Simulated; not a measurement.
# LiSe+ (singlet): correlated methods under varied settings at distance Se1–Li2 = 2.268 Å

What do other methods and options give for LiSe+ (singlet) at this geometry, and how long do they take?

Computed with an electronic-structure code, Gaussian basis. Level: the settings change from run to run.

67 further runs of the same task are left out: 49 for a known fault of the program, 11 that didn't finish, 7 set aside as unsound or not needed.

## (1) The system

The geometry derives from a PBE0/def2-TZVP stationary point (not a proven minimum). One bond is set to the value named and the two fragments are kept rigid. No spin-orbit coupling is included. The filled d shell of Se may be among the frozen orbitals whatever the setting's name suggests; the logs give the count.

2 atoms, charge 1, spin multiplicity 1.

Atoms are counted from 1 here; the program's logs count them from 0.

Bond lengths: Se1–Li2 2.268 Å.

## (2) NEVPT2(10,5)/cc-pVDZ

in.yaml

```yaml
crystal:
  periodic: [false, false, false]
  atoms:
    - {symbol: Se, position_ang: [0.000000, 0.000000, 0.000000]}
    - {symbol: Li, position_ang: [0.000000, 0.000000, 2.268000]}
basis:
  gaussian: {orbitals: cc-pVDZ}
total_charge: 1
correlation: {method: sc_nevpt2, electrons: valence, active_space: {window: {electrons: 10, orbitals: 5}}}
```

Command:

```
$ dft run in.yaml --threads 1 --pin off --events-out ev --progress --plain --max-ram 2393MiB
```

Standard output:

```text
Functional definition: HF
  name "HF"
  cite "Fock, Z. Phys. 61, 126 (1930) doi:10.1007/BF01340294"
  parent pbe
  exchange = exact_x
  correlation = 0
459 factors; integrals over basis functions are off by at most 4.3e-4 eV
mean field evaluation 1: about -65496.8175 eV, gradient 1.1e1 eV
mean field evaluation 2: about -65496.8442 eV, gradient 1.1e1 eV
mean field evaluation 4: about -65497.1695 eV, gradient 3.2e-1 eV
mean field evaluation 8: about -65497.1700 eV, gradient 3.5e-5 eV
mean field evaluation 16: about -65497.1685 eV, gradient 4.6e-1 eV
mean field -65497.16995215 eV, -2406.9766001652 hartree, gradient 2.5e-6 eV, S^2 0.000000; 2 other end points of the search recorded, 0 dependent functions left out; unrestricted orbitals would lower it
reference -65497.16995215 eV, -2406.9766001652 hartree; 18, 18 occupied and 23, 23 virtual orbitals, 459 factors
state -65497.16995215 eV, -2406.9766001652 hartree
state -65497.16995215 eV, -2406.9766001652 hartree; corrected -65499.36834268 eV, -2407.0573895269 hartree
WARN: 5 active orbitals are nearly empty or full. The corrections depend on them more than the energy does, and are more stable in an active space without them
Total energy: -65499.36834268 eV, -2407.0573895269 hartree
```

Wall time 1.2 s (1 thread of Arm Neoverse V1, shared host).

From the report: 1 determinant; active occupations 2.00, 2.00, 2.00, 2.00, 2.00. The report marks this result as in doubt.

## (3) BCCD(T) on RHF/def2-SVPD

in.yaml

```yaml
crystal:
  periodic: [false, false, false]
  atoms:
    - {symbol: Se, position_ang: [0.000000, 0.000000, 0.000000]}
    - {symbol: Li, position_ang: [0.000000, 0.000000, 2.268000]}
basis:
  gaussian: {orbitals: def2-SVPD}
total_charge: 1
magnetization: {spin_polarized: false}
correlation: {method: bccd_t, electrons: valence}
output: {forces: true}
```

Same command.

Standard output:

```text
Functional definition: HF
  name "HF"
  cite "Fock, Z. Phys. 61, 126 (1930) doi:10.1007/BF01340294"
  parent pbe
  exchange = exact_x
  correlation = 0
558 factors; integrals over basis functions are off by at most 4.0e-4 eV
mean field evaluation 1: about -65489.5096 eV, gradient 1.4e1 eV
mean field evaluation 2: about -65489.5174 eV, gradient 1.4e1 eV
mean field evaluation 4: about -65489.8914 eV, gradient 5.3e-1 eV
mean field evaluation 8: about -65489.8938 eV, gradient 5.0e-4 eV
mean field evaluation 16: about -65489.3048 eV, gradient 1.1e1 eV
mean field evaluation 32: about -65489.8938 eV, gradient 4.1e-6 eV
mean field evaluation 64: about -65489.8938 eV, gradient 1.5e-2 eV
mean field -65489.89377793 eV, -2406.7092056944 hartree, gradient 3.5e-6 eV, S^2 0.000000; 4 other end points of the search recorded, 0 dependent functions left out; unrestricted orbitals would lower it
determinant -65489.89377793 eV, -2406.7092056944 hartree, with singles and doubles -65496.01903518 eV, -2406.9343047467 hartree
determinant -65488.17030609 eV, -2406.6458692726 hartree, with singles and doubles -65494.85203514 eV, -2406.8914182861 hartree
unrestricted determinant -65491.49245662 eV, -2406.7679560528 hartree, S^2 1.0204
9 core orbitals not correlated: weight in the atoms' cores, before any rotation towards them, 1.000 or more for the frozen orbitals, at most 0.000 for the correlated occupied ones
reference -65489.89377793 eV, -2406.7092056944 hartree; 9, 9 occupied and 35, 35 virtual orbitals, 558 factors
second order -5.63807835 eV of doubles, -0.00000000 eV of singles
cycle   1  -6.11422364 eV  change   -1.1e-1 eV  update   1.3e-2
cycle   2  -6.11576236 eV  change   -1.5e-3 eV  update   6.0e-3
cycle   3  -6.11790113 eV  change   -2.1e-3 eV  update   4.6e-3
cycle   4  -6.11901937 eV  change   -1.1e-3 eV  update   3.7e-3
cycle   5  -6.12292957 eV  change   -3.9e-3 eV  update   2.5e-3
cycle   6  -6.12494667 eV  change   -2.0e-3 eV  update   1.2e-3
cycle   7  -6.12613583 eV  change   -1.2e-3 eV  update   7.1e-4
cycle   8  -6.12755955 eV  change   -1.4e-3 eV  update   4.7e-4
cycle   9  -6.12804864 eV  change   -4.9e-4 eV  update   2.1e-4
cycle  10  -6.12825032 eV  change   -2.0e-4 eV  update   6.8e-5
cycle  11  -6.12825475 eV  change   -4.4e-6 eV  update   1.9e-5
cycle  12  -6.12826080 eV  change   -6.1e-6 eV  update   5.4e-6
cycle  13  -6.12826080 eV  change   -2.3e-9 eV  update   1.6e-6
cycle  14  -6.12825959 eV  change    1.2e-6 eV  update   6.4e-7
perturbative correction -0.21173201 eV, -0.0077810080 hartree
the calculation of the forces begins
Total energy: -65496.23376953 eV, -2406.9421960886 hartree
Atom 0 at     0.000000     0.000000     0.000000 Å, force    -0.000000    -0.000000    -1.597932 eV/Å
Atom 1 at     0.000000     0.000000     2.268000 Å, force     0.000000     0.000000     1.597932 eV/Å
Dipole moment:    -0.000000     0.000000     1.597629 e Å
```

Wall time 5.5 s (1 thread of Arm Neoverse V1, shared host).

From the report: correlation -6.3400 eV; largest double amplitude 0.30.

## (4) CASSCF(2,7)/cc-pVDZ

in.yaml

```yaml
crystal:
  periodic: [false, false, false]
  atoms:
    - {symbol: Se, position_ang: [0.000000, 0.000000, 0.000000]}
    - {symbol: Li, position_ang: [0.000000, 0.000000, 2.268000]}
basis:
  gaussian: {orbitals: cc-pVDZ}
total_charge: 1
correlation: {active_space: {window: {electrons: 2, orbitals: 7}}}
scf: {lower_state_search: light}
```

The command is unchanged.

Standard output:

```text
Functional definition: HF
  name "HF"
  cite "Fock, Z. Phys. 61, 126 (1930) doi:10.1007/BF01340294"
  parent pbe
  exchange = exact_x
  correlation = 0
459 factors; integrals over basis functions are off by at most 4.3e-4 eV
mean field evaluation 1: about -65496.8175 eV, gradient 1.1e1 eV
mean field evaluation 2: about -65496.8442 eV, gradient 1.1e1 eV
mean field evaluation 4: about -65497.1695 eV, gradient 3.2e-1 eV
mean field evaluation 8: about -65497.1700 eV, gradient 3.5e-5 eV
mean field evaluation 16: about -65497.1685 eV, gradient 4.6e-1 eV
mean field -65497.16995215 eV, -2406.9766001652 hartree, gradient 2.5e-6 eV, S^2 0.000000; 2 other end points of the search recorded, 0 dependent functions left out
reference -65497.16995215 eV, -2406.9766001652 hartree; 18, 18 occupied and 23, 23 virtual orbitals, 459 factors
state -65498.02799339 eV, -2407.0081325993 hartree
the orbitals are reached from a further start. From the first start the search ends at -65497.85420253 eV, -2407.0017459030 hartree
Total energy: -65498.02799339 eV, -2407.0081325993 hartree
```

It took 8.5 s on 1 thread of Arm Neoverse V1, shared host.

From the report: 49 determinants; active occupations 1.06, 0.93, 0.00, 0.00, 0.00, 0.00, 0.00.

## (5) CCSDT on UHF/6-31G*

in.yaml

```yaml
crystal:
  periodic: [false, false, false]
  atoms:
    - {symbol: Se, position_ang: [0.000000, 0.000000, 0.000000]}
    - {symbol: Li, position_ang: [0.000000, 0.000000, 2.268000]}
basis:
  gaussian: {orbitals: "6-31G*"}
total_charge: 1
magnetization: {spin_polarized: true, initial_magnetization: 0}
correlation: {method: ccsdt, electrons: outside_noble_gas, diis_vectors: 2}
scf: {lower_state_search: off}
```

Launched as before.

Standard output:

```text
Functional definition: HF
  name "HF"
  cite "Fock, Z. Phys. 61, 126 (1930) doi:10.1007/BF01340294"
  parent pbe
  exchange = exact_x
  correlation = 0
these checks for a lower state are left out or cut short: stability, starts, cluster_reference, orbital_swaps, neighbouring_geometries, increment
759 factors; integrals over basis functions are off by at most 1.5e-7 eV
mean field evaluation 1: about -65489.4096 eV, gradient 1.0e1 eV
mean field evaluation 2: about -65489.4409 eV, gradient 1.0e1 eV
mean field evaluation 4: about -65489.7941 eV, gradient 3.7e-1 eV
mean field evaluation 8: about -65489.7954 eV, gradient 9.5e-5 eV
mean field -65489.79541398 eV, -2406.7055908860 hartree, gradient 2.9e-6 eV, S^2 0.000000; 0 other end points of the search recorded, 0 dependent functions left out
15 core orbitals not correlated: weight in the atoms' cores, before any rotation towards them, 1.000 or more for the frozen orbitals, at most 0.000 for the correlated occupied ones
reference -65489.79541398 eV, -2406.7055908860 hartree; 3, 3 occupied and 32, 32 virtual orbitals, 759 factors
second order -2.31665433 eV of doubles, -0.00000000 eV of singles
cycle   1  -2.72852679 eV  change   -4.1e-1 eV  update   6.2e-2
cycle   2  -2.98140643 eV  change   -2.5e-1 eV  update   4.0e-2
cycle   3  -3.03726849 eV  change   -5.6e-2 eV  update   2.8e-2
cycle   4  -3.08769061 eV  change   -5.0e-2 eV  update   2.3e-2
cycle   5  -3.13716297 eV  change   -4.9e-2 eV  update   1.9e-2
cycle   6  -3.15986887 eV  change   -2.3e-2 eV  update   1.5e-2
cycle   7  -3.16837310 eV  change   -8.5e-3 eV  update   1.4e-2
cycle   8  -3.17594412 eV  change   -7.6e-3 eV  update   1.3e-2
cycle   9  -3.19033815 eV  change   -1.4e-2 eV  update   1.3e-2
cycle  10  -3.23608218 eV  change   -4.6e-2 eV  update   1.2e-2
cycle  11  -3.29326740 eV  change   -5.7e-2 eV  update   1.0e-2
cycle  12  -3.32035886 eV  change   -2.7e-2 eV  update   7.6e-3
cycle  13  -3.33773224 eV  change   -1.7e-2 eV  update   6.1e-3
cycle  14  -3.35101126 eV  change   -1.3e-2 eV  update   4.8e-3
cycle  15  -3.35624054 eV  change   -5.2e-3 eV  update   3.6e-3
cycle  16  -3.35747946 eV  change   -1.2e-3 eV  update   2.9e-3
cycle  17  -3.35713076 eV  change    3.5e-4 eV  update   2.4e-3
cycle  18  -3.35666130 eV  change    4.7e-4 eV  update   2.1e-3
cycle  19  -3.35588495 eV  change    7.8e-4 eV  update   1.9e-3
cycle  20  -3.35449027 eV  change    1.4e-3 eV  update   1.8e-3
cycle  21  -3.35284135 eV  change    1.6e-3 eV  update   1.8e-3
cycle  22  -3.35108706 eV  change    1.8e-3 eV  update   1.7e-3
cycle  23  -3.34852174 eV  change    2.6e-3 eV  update   1.6e-3
cycle  24  -3.34524173 eV  change    3.3e-3 eV  update   1.5e-3
cycle  25  -3.34147936 eV  change    3.8e-3 eV  update   1.3e-3
cycle  26  -3.33768679 eV  change    3.8e-3 eV  update   1.1e-3
cycle  27  -3.33467092 eV  change    3.0e-3 eV  update   9.2e-4
cycle  28  -3.33319318 eV  change    1.5e-3 eV  update   7.1e-4
cycle  29  -3.33225556 eV  change    9.4e-4 eV  update   5.9e-4
cycle  30  -3.33183562 eV  change    4.2e-4 eV  update   5.0e-4
cycle  31  -3.33175394 eV  change    8.2e-5 eV  update   4.2e-4
cycle  32  -3.33184199 eV  change   -8.8e-5 eV  update   3.7e-4
cycle  33  -3.33203109 eV  change   -1.9e-4 eV  update   3.5e-4
cycle  34  -3.33221541 eV  change   -1.8e-4 eV  update   3.3e-4
cycle  35  -3.33244791 eV  change   -2.3e-4 eV  update   3.2e-4
cycle  36  -3.33276756 eV  change   -3.2e-4 eV  update   3.1e-4
cycle  37  -3.33315935 eV  change   -3.9e-4 eV  update   2.9e-4
cycle  38  -3.33375680 eV  change   -6.0e-4 eV  update   2.7e-4
cycle  39  -3.33454626 eV  change   -7.9e-4 eV  update   2.5e-4
cycle  40  -3.33516987 eV  change   -6.2e-4 eV  update   2.1e-4
cycle  41  -3.33571324 eV  change   -5.4e-4 eV  update   1.7e-4
cycle  42  -3.33610083 eV  change   -3.9e-4 eV  update   1.4e-4
cycle  43  -3.33630740 eV  change   -2.1e-4 eV  update   1.1e-4
cycle  44  -3.33639571 eV  change   -8.8e-5 eV  update   8.9e-5
cycle  45  -3.33641432 eV  change   -1.9e-5 eV  update   7.5e-5
cycle  46  -3.33639898 eV  change    1.5e-5 eV  update   6.9e-5
cycle  47  -3.33637490 eV  change    2.4e-5 eV  update   6.4e-5
cycle  48  -3.33634333 eV  change    3.2e-5 eV  update   6.0e-5
cycle  49  -3.33631265 eV  change    3.1e-5 eV  update   5.7e-5
cycle  50  -3.33626129 eV  change    5.1e-5 eV  update   5.5e-5
cycle  51  -3.33616428 eV  change    9.7e-5 eV  update   5.3e-5
cycle  52  -3.33607622 eV  change    8.8e-5 eV  update   5.1e-5
cycle  53  -3.33605977 eV  change    1.6e-5 eV  update   4.6e-5
cycle  54  -3.33606768 eV  change   -7.9e-6 eV  update   4.6e-5
cycle  55  -3.33600528 eV  change    6.2e-5 eV  update   4.6e-5
cycle  56  -3.33600929 eV  change   -4.0e-6 eV  update   4.5e-5
cycle  57  -3.33599820 eV  change    1.1e-5 eV  update   4.5e-5
cycle  58  -3.33601487 eV  change   -1.7e-5 eV  update   4.5e-5
cycle  59  -3.33599205 eV  change    2.3e-5 eV  update   3.5e-5
cycle  60  -3.33587825 eV  change    1.1e-4 eV  update   3.1e-5
cycle  61  -3.33579136 eV  change    8.7e-5 eV  update   2.3e-5
cycle  62  -3.33576130 eV  change    3.0e-5 eV  update   1.7e-5
cycle  63  -3.33575183 eV  change    9.5e-6 eV  update   7.6e-6
cycle  64  -3.33574173 eV  change    1.0e-5 eV  update   7.0e-6
cycle  65  -3.33574255 eV  change   -8.2e-7 eV  update   7.3e-6
cycle  66  -3.33576008 eV  change   -1.8e-5 eV  update   7.2e-6
cycle  67  -3.33573832 eV  change    2.2e-5 eV  update   7.4e-6
cycle  68  -3.33574339 eV  change   -5.1e-6 eV  update   7.4e-6
cycle  69  -3.33574803 eV  change   -4.6e-6 eV  update   7.3e-6
cycle  70  -3.33572488 eV  change    2.3e-5 eV  update   7.8e-6
cycle  71  -3.33571889 eV  change    6.0e-6 eV  update   7.1e-6
cycle  72  -3.33571463 eV  change    4.3e-6 eV  update   6.8e-6
cycle  73  -3.33572774 eV  change   -1.3e-5 eV  update   7.1e-6
cycle  74  -3.33573532 eV  change   -7.6e-6 eV  update   6.6e-6
cycle  75  -3.33573551 eV  change   -1.9e-7 eV  update   6.4e-6
cycle  76  -3.33577980 eV  change   -4.4e-5 eV  update   6.0e-6
cycle  77  -3.33576410 eV  change    1.6e-5 eV  update   7.3e-6
cycle  78  -3.33574627 eV  change    1.8e-5 eV  update   6.7e-6
cycle  79  -3.33574513 eV  change    1.1e-6 eV  update   5.7e-6
cycle  80  -3.33572732 eV  change    1.8e-5 eV  update   5.6e-6
cycle  81  -3.33572318 eV  change    4.1e-6 eV  update   5.0e-6
cycle  82  -3.33572800 eV  change   -4.8e-6 eV  update   5.0e-6
cycle  83  -3.33572303 eV  change    5.0e-6 eV  update   5.5e-6
cycle  84  -3.33571532 eV  change    7.7e-6 eV  update   4.3e-6
cycle  85  -3.33571351 eV  change    1.8e-6 eV  update   2.5e-6
cycle  86  -3.33571270 eV  change    8.1e-7 eV  update   1.8e-6
cycle  87  -3.33571265 eV  change    5.3e-8 eV  update   1.1e-6
cycle  88  -3.33571301 eV  change   -3.6e-7 eV  update   8.4e-7
cycle  89  -3.33571345 eV  change   -4.5e-7 eV  update   7.9e-7
cycle  90  -3.33571370 eV  change   -2.5e-7 eV  update   4.9e-7
cycle  91  -3.33571425 eV  change   -5.4e-7 eV  update   5.8e-7
cycle  92  -3.33571427 eV  change   -1.9e-8 eV  update   5.0e-7
cycle  93  -3.33571437 eV  change   -1.0e-7 eV  update   5.4e-7
cycle   1  -3.33571459 eV  update   4.4e-7
cycle   2  -3.33571460 eV  change   -1.6e-8 eV  update   4.4e-7
WARN: these amplitudes may be one of several solutions (largest doubles amplitude 0.93, level shift 0.00 eV)
Total energy: -65493.13112858 eV, -2406.8281761366 hartree
Checks for a lower state left out: stability, starts, cluster_reference, orbital_swaps, neighbouring_geometries, increment
```

It took 16 s on 1 thread of Arm Neoverse V1, shared host.

From the report: ⟨S²⟩ of the determinant 0.000 (pure singlet: 0.00); correlation -3.3357 eV; T1 0.008; largest double amplitude 0.93. The report flags that the cluster equations may have other roots.

## (6) All runs side by side

Where basis and cores are those of an earlier FCI/cc-pVDZ run (-65500.4924 eV), and the state is the same kind, the miss against it is given. † marks a result that the program doubts.

| level | correlated | functions | energy (eV) | from FCI (meV) | time |
| --- | --- | --- | --- | --- | --- |
| NEVPT2(10,5)/cc-pVDZ † | valence | 41 | -65499.3683 |  | 1.2 s |
| BCCD(T) on RHF/def2-SVPD | valence | 53 | -65496.2338 |  | 5.5 s |
| CASSCF(2,7)/cc-pVDZ |  | 41 | -65498.0280 | 2464.4 | 8.5 s |
| CCSDT on UHF/6-31G* † | outside noble gas | 50 | -65493.1311 |  | 16 s |

## (7) What came out

| quantity | value |
| --- | --- |
| runs | 4 |
| quickest | NEVPT2(10,5)/cc-pVDZ †, 1.2 s |
| slowest | CCSDT on UHF/6-31G* †, 16 s |

Total energies in different bases, with other cores or another treatment of relativity can't be set against each other. CCSDT on UHF/6-31G* † took 13 times as long as NEVPT2(10,5)/cc-pVDZ †; the jobs differ in more than the method. Hartree-Fock, CASSCF and CASCI lack dynamic correlation by design.
